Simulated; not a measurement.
# BN with one N vacancy: a line through a two-coordinate scan

One line of a two-coordinate grid on BN with one N vacancy (15 atoms in the cell, cell charge +3): shift of N14 across the path, along [-1 1 0] is varied, at path of N14 from its site (0) to the vacancy (1), 2.318 Å = −0.125.

Method: DFT LDA, scalar-relativistic, plane waves, PAW.

## 1. The system as given

The structure is tetragonal, space group P4_2/mnm (No. 136). The conventional cell has a = 4.367 Å, b = 4.367 Å, c = 2.521 Å, α = 90.00°, β = 90.00°, γ = 90.00°. B (site symmetry m2m) has 4 N at 1.52 to 1.58 Å as nearest neighbours. Around N (site symmetry m2m) lie 4 B at 1.52 to 1.58 Å.

As a file:

```xyz
8
Lattice="4.3668 0.0000 0.0000 0.0000 4.3668 0.0000 0.0000 0.0000 2.5207" Properties=species:S:1:pos:R:3 pbc="T T T"
B     0.7601    3.6067    1.2604
B     1.4233    1.4233    0.0000
B     2.9434    2.9434    0.0000
B     3.6067    0.7601    1.2604
N     3.5471    3.5471    1.2604
N     1.3637    3.0031    0.0000
N     3.0031    1.3637    0.0000
N     0.8197    0.8197    1.2604
```

It goes back to an entry of the Materials Project, which need not be the stable form.

It is the result of an earlier relaxation at this level (volume 6.01 Å³/atom; gap on the mesh: 4.58 eV).

## 2. What is varied

Atoms count from 1 in the order of the input.

An atom moved over a plane that holds its own site and a neighbouring vacancy.

First coordinate, path of N14 from its site (0) to the vacancy (1), 2.318 Å: 11 values from −0.125 to 1.125. Second coordinate, shift of N14 across the path, along [-1 1 0]: 9 values from −0.500 Å.

Nothing else is relaxed (all other atoms held at the sites of the perfect crystal). Points are written as (first, second).

## 3. Grid point (−0.125, −0.500 Å)

The input, input.yaml:

```yaml
crystal:
  lattice:
    - [0.0, 0.0, -5.0414929705]
    - [-4.366750825, 0.0, -2.5207464853]
    - [0.0, 4.366750825, -2.5207464853]
  atoms:
    - { symbol: B, position: [0.9240566984, 0.8259433016, 0.8259433016] }
    - { symbol: B, position: [0.4240566984, 0.8259433016, 0.8259433016] }
    - { symbol: B, position: [0.5, 0.6740566984, 0.3259433016] }
    - { symbol: B, position: [0.0, 0.6740566984, 0.3259433016] }
    - { symbol: B, position: [0.5, 0.3259433016, 0.6740566984] }
    - { symbol: B, position: [0.0, 0.3259433016, 0.6740566984] }
    - { symbol: B, position: [0.5759433016, 0.1740566984, 0.1740566984] }
    - { symbol: B, position: [0.0759433016, 0.1740566984, 0.1740566984] }
    - { symbol: "N", position: [0.75, 0.1877092656, 0.8122907344] }
    - { symbol: "N", position: [0.3122907344, 0.6877092656, 0.6877092656] }
    - { symbol: "N", position: [0.8122907344, 0.6877092656, 0.6877092656] }
    - { symbol: "N", position: [0.6877092656, 0.3122907344, 0.3122907344] }
    - { symbol: "N", position: [0.1877092656, 0.3122907344, 0.3122907344] }
    - { symbol: "N", position: [0.3309648649, 0.6843985531, 0.1536717171] }
    - { symbol: "N", position: [0.75, 0.8122907344, 0.1877092656] }
total_charge: 3
basis:
  ecutwfc: 420
kpoints:
  mp_grid: { grid: [6, 6, 6] }
hamiltonian:
  xc: lda
  pseudopotentials: { kind: paw, paw: { folder: soft_1 } }
scf:
  occupations: { method: gaussian, width: 0.05 }
output:
  forces: true
  stress: true
  eigenvalues: true
  write_density: true
  write_potential: true
  elf: true
  volumetric_format: npy
```

Started as:

```bash
$ dft run input.yaml --threads 4 --pin off --max-ram 8192MiB --backend cpu --events-out ev --progress --plain --runs-dir out
```

The program printed:

```text
Warning: <dir> the record states the generating functional pbe (its physics header spells it `PBE`), which answers neither for hamiltonian.xc's functional nor for the lda family's — results may be inconsistent (PPs are generated against a specific XC)
Warning: <dir> the record states the generating functional pbe (its physics header spells it `PBE`), which answers neither for hamiltonian.xc's functional nor for the lda family's — results may be inconsistent (PPs are generated against a specific XC)
Warning: RAYON_NUM_THREADS=4 ignored (pool sized by the plan → 4); use --threads N
Engine: dft, aarch64-unknown-linux-gnu
Pseudopotentials: kind: paw
Pseudopotential: B, paw, valence charge 3, recommended cutoff 420 eV (normal), <dir>
Pseudopotential: N, paw, valence charge 5, recommended cutoff 420 eV (normal), <dir>
Functional definition: SPW92
  exchange = slater_x
  correlation = pw_c
Crystal: 15 atoms, lattice volume = 96.134 Å³
Basis set: ecut = 420 eV, 1945 PW (Γ)
Bands: 43, of which v1, the nominal top of the filled ones, is band 28 counted from 1 (27 counted from 0)
Symmetry: 2 space group operations
Space group: Cm (ITA 8), of the structure as read, at distance tolerance 4.6e-5 Å
k-points: 68 of 216 (time reversal used)
Non-local potential: B, projectors of the file, l = 0: 2, l = 1: 2, l = 2: 1
Non-local potential: N, projectors of the file, l = 0: 2, l = 1: 2, l = 2: 1
PAW form: soft (Blöchl's): semilocal exchange-correlation on the pseudo side does not see the compensation charge
PAW frozen core: B, regenerated for the run's functional, and the local potential with it (the file was generated under x = pbe(κ = 0.804, μ = 0.2195149727645171), c = pbe(β = 0.06672455060314922))
PAW frozen core: N, regenerated for the run's functional, and the local potential with it (the file was generated under x = pbe(κ = 0.804, μ = 0.2195149727645171), c = pbe(β = 0.06672455060314922))
PAW one-centre angular grid: B, 110 points (default); XC on 64 Gauss nodes
PAW one-centre angular grid: N, 110 points (default); XC on 64 Gauss nodes
Initial density: superposition of atomic densities (chi_scale 0.1, normalization cell, long waves kept (reshape's long-wave potential 0.08 eV rms))
Initial wavefunctions: pseudopotential atomic-orbital guess
Functional: x = slater, c = lda
SCF iter   1: F=—  HF=-3871.714353 eV  |F-HF|=—  |Δ(HF+E_count)|=         —  Δρ=2.09e-1  dr2=4.98e1  ethr=3.10e-3  ⟨swp⟩=6.0  Hψ=11866  notcnv=0  defer=385
preconditioner: auto → Resta (q_TF=auto, 2.493 Å⁻¹)  ε∞=3.8  [insulator: Δε(μ)=1.360 eV  Ē_g=16.819 eV  σ=0.050 eV  W_gap=1.00  n_scr=18 (ndim 8)  ℏωp=28.3 eV  f_vac=0.000  D(μ)=0.00/eV (n_scr^D=0)  ε∞_Penn≈3.8]
SCF iter   2: F=—  HF=-3858.637130 eV  |F-HF|=—  |Δ(HF+E_count)|=    1.31e1  Δρ=7.55e-2  dr2=5.65e0  ethr=3.10e-3  ⟨swp⟩=3.0  Hψ=6074  notcnv=0  defer=669
SCF iter   3: F=—  HF=-3856.928326 eV  |F-HF|=—  |Δ(HF+E_count)|=    1.71e0  Δρ=2.45e-2  dr2=4.50e-1  ethr=3.10e-3  ⟨swp⟩=2.2  Hψ=4563  notcnv=0  defer=669
SCF iter   4: F=—  HF=-3856.792664 eV  |F-HF|=—  |Δ(HF+E_count)|=   1.36e-1  Δρ=5.79e-3  dr2=2.55e-2  ethr=8.03e-4  ⟨swp⟩=3.0  Hψ=5561  notcnv=0  defer=669
SCF iter   5: F=—  HF=-3856.787265 eV  |F-HF|=—  |Δ(HF+E_count)|=   5.40e-3  Δρ=1.25e-3  dr2=1.16e-3  ethr=4.56e-5  ⟨swp⟩=2.0  Hψ=4163  notcnv=0  defer=669
SCF iter   6: F=—  HF=-3856.787337 eV  |F-HF|=—  |Δ(HF+E_count)|=   7.24e-5  Δρ=2.27e-4  dr2=4.49e-5  ethr=2.06e-6  ⟨swp⟩=2.0  Hψ=3810  notcnv=0  defer=669
SCF iter   7: F=—  HF=-3856.787341 eV  |F-HF|=—  |Δ(HF+E_count)|=   3.15e-6  Δρ=4.32e-5  dr2=1.65e-6  ethr=8.02e-8  ⟨swp⟩=2.0  Hψ=4081  notcnv=0  defer=669
SCF iter   8: F=-3856.787341 eV  HF=-3856.787341 eV  |F-HF|=2.29e-8  |Δ(HF+E_count)|=   3.94e-8  Δρ=7.88e-6  dr2=5.00e-8  ethr=1.79e-10  ⟨swp⟩=18.4  Hψ=25023  notcnv=0
SCF 1 converged in 8 iterations: F = -3856.787341 eV  dr2 = 5.00e-8
SCF converged after 8 iterations
Free energy (F): -3856.787341 eV
Harris-Foulkes:  -3856.787341 eV  (|F-HF|=2.29e-8)
Internal energy: -3856.783986 eV  (E = F + TS)
E sigma→0 (E₀):  -3856.785663 eV
Entropy (-TS):   -0.003354 eV (-0.224 meV/atom)
Fermi energy:    8.725693 eV
--- Per-component energies (eV) ---
  E_band       = 97.742075
  E_kinetic    = 1250.099711
  E_local      = -1448.690014  (includes V_loc(G=0)·N_el)
  E_nonlocal   = 314.773141
  E_hartree    = 470.545030
  E_xc         = -638.941002
  E_vxc        = -788.784136  (∫ρ·V_xc dr)
  E_paw        = -1407.011580  (= ΣΔE_a)
  E_vpaw       = -170.753031  (= ΣTr[D̂ρ^β])
  E_aug_tail   = 0.005917  (compensation charges beyond the density's cutoff)
  E_ewald      = -2398.492172
  E_core_change = 0.926982  (= ΣΔE_core)
  E_smearing   = -0.003354  (= −TS)
  E_closure    = 0.000000  (closes the sum)
  E_deformation_potential = 57.860399  (in the stress; not in F)
  Σ components = -3856.787341   (vs F -3856.787341, Δ=0.00e0)
--- Forces (eV/Å), atoms counted from 1 ---
  atom   1  B     -0.33708019    -0.65890484     0.00000000
  atom   2  B      4.05817063     1.05682154     0.00000000
  atom   3  B      0.40979134    -0.09142332    -1.41840361
  atom   4  B      0.40979134    -0.09142332     1.41840361
  atom   5  B     -1.48254732    -1.07651484    -3.42351334
  atom   6  B     -1.48254732    -1.07651484     3.42351334
  atom   7  B      0.65139637    -0.52210238     0.00000000
  atom   8  B     -1.30602440     1.79091331    -0.00000000
  atom   9  N      0.18122233    -0.02364826     0.00000000
  atom  10  N     -0.56807036     0.00450681     1.00607703
  atom  11  N     -0.56807036     0.00450681    -1.00607703
  atom  12  N      3.65315291    -0.10273531    -0.99016814
  atom  13  N      3.65315291    -0.10273531     0.99016814
  atom  14  N     -7.37378133     0.04685456    -0.00000000
  atom  15  N      0.10141173     0.84240589    -0.00000000
  max |Σ_I F_I| component: 3.17e-5 eV/Å
--- Stress (GPa, compression-positive) ---
       20.451123       0.980636      -0.000000
        0.980636      18.410338       0.000000
       -0.000000       0.000000      22.467724
  P = ⅓ Tr σ = 20.4431 GPa (204.431 kbar)
--- Band table (eV; the first three rows and the last of 68) ---
  k-point 0: bands = ["-10.0757", "-6.3740", "-6.3737", "-6.1414", "-5.5556", "-5.0924", "-4.9559", "-0.4012", "-0.1322", "-0.1039", "0.6295", "1.2003", "1.2106", "2.6683", "3.4700", "4.3204", "4.5972", "5.1501", "5.1585", "6.1208", "6.3384", "6.6649", "7.3756", "7.3934", "7.8543", "8.5757", "8.6412", "8.7377", "9.7029", "12.5413", "15.1041", "15.4474", "15.6546", "16.4597", "17.4279", "17.7940", "17.9711", "18.1914", "18.3348", "18.5924", "18.9421", "19.2230", "19.2901"]
  k-point 1: bands = ["-9.9423", "-6.9043", "-6.4282", "-6.1280", "-5.5463", "-4.9314", "-4.8723", "-0.3986", "0.0261", "0.0531", "0.9360", "1.4501", "1.4659", "2.3581", "3.2180", "4.1772", "4.5730", "5.0546", "5.7182", "6.0682", "6.1638", "6.6953", "7.1878", "7.3912", "7.6841", "8.1525", "8.4783", "8.8116", "9.4375", "12.5306", "14.7275", "15.2942", "15.6097", "16.6894", "17.5977", "17.8325", "18.0077", "18.4813", "18.6302", "18.7609", "19.0216", "19.1852", "19.6366"]
  k-point 2: bands = ["-9.5665", "-7.8030", "-6.5266", "-6.0962", "-5.4174", "-4.8962", "-4.8491", "-0.1275", "0.2694", "0.5404", "1.2531", "1.5520", "1.9651", "2.4642", "3.2790", "3.4553", "4.6417", "5.1859", "5.3571", "5.6733", "6.3173", "6.5375", "7.0204", "7.3478", "7.5971", "7.7074", "8.2700", "8.4147", "9.4004", "12.3212", "13.7680", "15.0426", "15.7715", "16.9281", "17.8939", "18.1976", "18.3927", "18.4514", "18.9491", "19.4006", "19.5606", "19.7317", "19.7510"]
  k-point 67: bands = ["-8.7344", "-8.2117", "-7.4620", "-6.6488", "-5.2334", "-4.9017", "-4.6249", "0.5641", "0.9079", "1.1731", "1.3159", "1.9578", "2.4368", "2.9226", "3.5827", "3.6735", "4.1905", "4.3940", "4.7459", "5.3737", "6.0227", "6.2826", "6.4148", "6.8052", "7.4731", "7.6783", "7.9766", "8.1720", "9.4229", "12.5969", "12.7856", "14.2177", "14.8529", "17.7096", "17.9588", "18.4108", "18.7150", "19.0640", "19.4072", "19.6928", "19.9378", "20.2899", "20.6880"]
```

Wall time 20 s (4 threads of Arm Neoverse N1, shared host); peak memory 0.5 GiB.

Axes a, b and c in the maps are those of this run's conventional cell (a, b, c = 8.734, 5.041, 6.176 Å).

Density in a lattice plane of the grid's cell (edges 8.73 and 5.04 Å, at 0.674 of the third edge), which holds B and N.

Ten even steps from ' ' (0.13 e/Å³) to '@' (3.59 e/Å³):
```
##==......::..      ::**##==......::::..    ::**
..      ..::::..    ..::..      ..++%%**::....::
        ..::--::..    ..        ..##@@@@==..    
..      ..::::..    ..::..      ..++%%**::....::
##==......::..      ::**##==......::::..    ::**
@@##--..  ....      ::%%@@##--..  ....      ::%%
##==......::::..    ::**##==......::..      ::**
..      ..++%%**::....::..      ..::::..    ..::
        ..##@@@@==..            ..::--::..    ..
..      ..++%%**::....::..      ..::::..    ..::
##==......::::..    ::**##==......::..      ::**
@@##--..  ....      ::%%@@##--..  ....      ::%%
```
Columns run along the first of these edges and rows up along the second, over one cell in 24 and 12 even steps from the bottom left corner. Atoms in the plane (fractional): B at (0.17, 1.00), B at (0.67, 0.50), B at (0.17, 0.50), B at (0.67, 1.00), N at (1.00, 1.00), N at (0.50, 0.50), N at (1.00, 0.50), N at (0.50, 1.00), N at (0.27, 0.25), N at (0.77, 0.75).

ELF in the same plane.

Values, 6 rows by 12 columns:
```
0.69 0.22 0.65 0.79 0.45 0.56 0.68 0.26 0.71 0.78 0.74 0.47
0.69 0.22 0.65 0.79 0.45 0.56 0.68 0.26 0.71 0.78 0.74 0.46
0.06 0.89 0.01 0.24 0.05 0.66 0.06 0.89 0.01 0.24 0.05 0.66
0.68 0.26 0.71 0.78 0.74 0.47 0.69 0.22 0.65 0.79 0.45 0.56
0.68 0.26 0.71 0.78 0.74 0.46 0.69 0.22 0.65 0.79 0.45 0.56
0.06 0.89 0.01 0.24 0.05 0.66 0.06 0.89 0.01 0.24 0.05 0.66
```
Columns run along the first of these edges and rows up along the second, over one cell in 12 and 6 even steps from the bottom left corner. Atoms in the plane (fractional): B at (0.17, 1.00), B at (0.67, 0.50), B at (0.17, 0.50), B at (0.67, 1.00), N at (1.00, 1.00), N at (0.50, 0.50), N at (1.00, 0.50), N at (0.50, 1.00), N at (0.27, 0.25), N at (0.77, 0.75).

Both are smooth fields of the valence electrons: close to the nuclei they are not physical.

The highest ELF values outside the cores: 0.94 on the N–B line, 0.7 Å from N; 0.85 on the B–B line, 1.0 Å from B.

## 4. Grid point (−0.125, −0.375 Å)

Changes to input.yaml since step 3:

```diff
@@ -19,3 +19,3 @@
     - { symbol: "N", position: [0.1877092656, 0.3122907344, 0.3122907344] }
-    - { symbol: "N", position: [0.3309648649, 0.6843985531, 0.1536717171] }
+    - { symbol: "N", position: [0.3107236487, 0.7046397693, 0.1739129333] }
     - { symbol: "N", position: [0.75, 0.8122907344, 0.1877092656] }
@@ -35,5 +35 @@
   eigenvalues: true
-  write_density: true
-  write_potential: true
-  elf: true
-  volumetric_format: npy
```

Started as:

```bash
$ dft run input.yaml --threads 4 --pin off --max-ram 8192MiB --backend cpu --events-out ev --progress --plain --runs-dir out
```

The program printed, shortened:

```text
Warning: <dir> the record states the generating functional pbe (its physics header spells it `PBE`), which answers neither for hamiltonian.xc's functional nor for the lda family's — results may be inconsistent (PPs are generated against a specific XC)
[...]
Warning: RAYON_NUM_THREADS=4 ignored (pool sized by the plan → 4); use --threads N
[...]
[... 4 set-up lines as earlier in the session ...]
[...]
  atom   2  B      4.02867935     1.43525967     0.00000000
  atom   3  B      0.29648986     0.45770039    -2.07220580
  atom   4  B      0.29648986     0.45770039     2.07220580
  atom   5  B     -1.43588542    -1.03158631    -3.39153319
  atom   6  B     -1.43588542    -1.03158631     3.39153319
  atom   7  B      0.45002782    -0.54861861     0.00000000
  atom   8  B     -1.10400275     2.04272916    -0.00000000
[...]
--- Stress (GPa, compression-positive) ---
       19.595233       0.129343      -0.000000
        0.129342      17.154094       0.000000
       -0.000000       0.000000      24.516740
  P = ⅓ Tr σ = 20.4220 GPa (204.220 kbar)
--- Band table (eV; the first three rows and the last of 68) ---
[...]
```

It took 16 s on 4 threads of Arm Neoverse N1, shared host; peak memory 0.48 GiB.

[end of part 1 of 2]
